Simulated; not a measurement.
# HfBiO: what a guessed cell relaxes into

The task: take a trial cell of HfBiO to zero force and stress.

Program: an electronic-structure code. Level of theory: DFT PBE, scalar-relativistic, plane waves, PAW. These are calculated values, not measurements.

**1. The starting structure**

The structure is hexagonal, space group P6_3/mmc (No. 194). The conventional cell has a = 4.324 Å, b = 4.324 Å, c = 7.217 Å, α = 90.00°, β = 90.00°, γ = 120.00°. Around Hf (site symmetry -3m) lie 6 Bi at 3.08 Å and 6 O at 3.08 Å. O (site symmetry -6m2) is surrounded by 3 Bi at 2.50 Å and 6 Hf at 3.08 Å.

Coordinates:

```
CELL_PARAMETERS angstrom
4.32447 0.00000 0.00000
-2.16223 3.74510 0.00000
0.00000 0.00000 7.21695
ATOMIC_POSITIONS crystal
Hf 0.00000 0.00000 0.50000
Hf 0.00000 0.00000 0.00000
Bi 0.66667 0.33333 0.75000
Bi 0.33333 0.66667 0.25000
O 0.66667 0.33333 0.25000
O 0.33333 0.66667 0.75000
```

A structure generator made this guess: species swapped into a database cell of TbSbPd (P6_3/mmc, No. 194), with Hf on the Tb sites, Bi on the Sb sites and O on the Pd sites. Lengths come from tabulated atomic sizes and are only a guess.

**2. The guess as it stands, on a coarse mesh**

input.yaml

```yaml
crystal:
  lattice:
    - [4.32446582, 0.0, 0.0]
    - [-2.16223291, 3.74509726, 0.0]
    - [0.0, 0.0, 7.21694718]
  atoms:
    - { symbol: Hf, position: [0.0, 0.0, 0.5] }
    - { symbol: Hf, position: [0.0, 0.0, 0.0] }
    - { symbol: Bi, position: [0.66666667, 0.33333333, 0.75] }
    - { symbol: Bi, position: [0.33333333, 0.66666667, 0.25] }
    - { symbol: O, position: [0.66666667, 0.33333333, 0.25] }
    - { symbol: O, position: [0.33333333, 0.66666667, 0.75] }
basis:
  ecutwfc: 420
kpoints:
  mp_grid: { grid: [6, 6, 4] }
hamiltonian:
  xc: pbe
scf:
  occupations: { method: gaussian, width: 0.1 }
  lower_state_search: "off"
output:
  forces: true
  stress: true
  eigenvalues: true
```

Run with:

```bash
> dft run input.yaml --threads 1 --pin off --max-ram 2560MiB --backend cpu --events-out ev --progress --plain --runs-dir out
```

Log, cut to the lines that bear on the results:

```text
Warning: RAYON_NUM_THREADS=1 ignored (pool sized by the plan → 1); use --threads N
[...]
Pseudopotentials: kind: paw
Pseudopotential: Hf, paw, valence charge 26, recommended cutoff 420 eV (normal), Hf.paw
Pseudopotential: Bi, paw, valence charge 15, recommended cutoff 420 eV (normal), Bi.paw
Pseudopotential: O, paw, valence charge 6, recommended cutoff 420 eV (normal), O.paw
Functional definition: PBE
[...]
Crystal: 6 atoms, lattice volume = 116.882 Å³
Basis set: ecut = 420 eV, 2263 PW (Γ), exchange–correlation on 60×60×100 points (8 copies of the dense FFT grid, shifted against one another)
Bands: 57, of which v1, the nominal top of the filled ones, is band 47 counted from 1 (46 counted from 0)
Symmetry: 24 space group operations
[...]
SCF converged after 7 iterations
Free energy (F): -57365.699236 eV
[...]
E sigma→0 (E₀):  -57365.688379 eV
Entropy (-TS):   -0.021715 eV (-3.619 meV/atom)
Fermi energy:    15.129835 eV
[...]
--- Forces (eV/Å), atoms counted from 1 ---
  atom   1  Hf     0.00000000    -0.00000000     0.00000000
  atom   2  Hf     0.00000000    -0.00000000     0.00000000
  atom   3  Bi    -0.00000000     0.00000000     0.00000000
  atom   4  Bi     0.00000000     0.00000000     0.00000000
  atom   5  O      0.00000000    -0.00000000     0.00000000
  atom   6  O     -0.00000000     0.00000000     0.00000000
[...]
--- Stress (GPa, compression-positive) ---
        0.604077       0.000000      -0.000000
       -0.000000       0.604077      -0.000000
       -0.000000      -0.000000      -6.882674
  P = ⅓ Tr σ = -1.8915 GPa (-18.915 kbar)
--- Band table (eV; the first three rows and the last of 21) ---
[...]
```

Wall time 14 s (1 thread of Intel Xeon at 2.50GHz (Skylake/Cascade Lake), shared host); peak memory 0.47 GiB.

The probe gives pressure -1.9 GPa, largest force 0.00 eV/Å, gap on this mesh none (metal). The coarse relaxation is skipped.

(Part 1 of 3 ends here.)
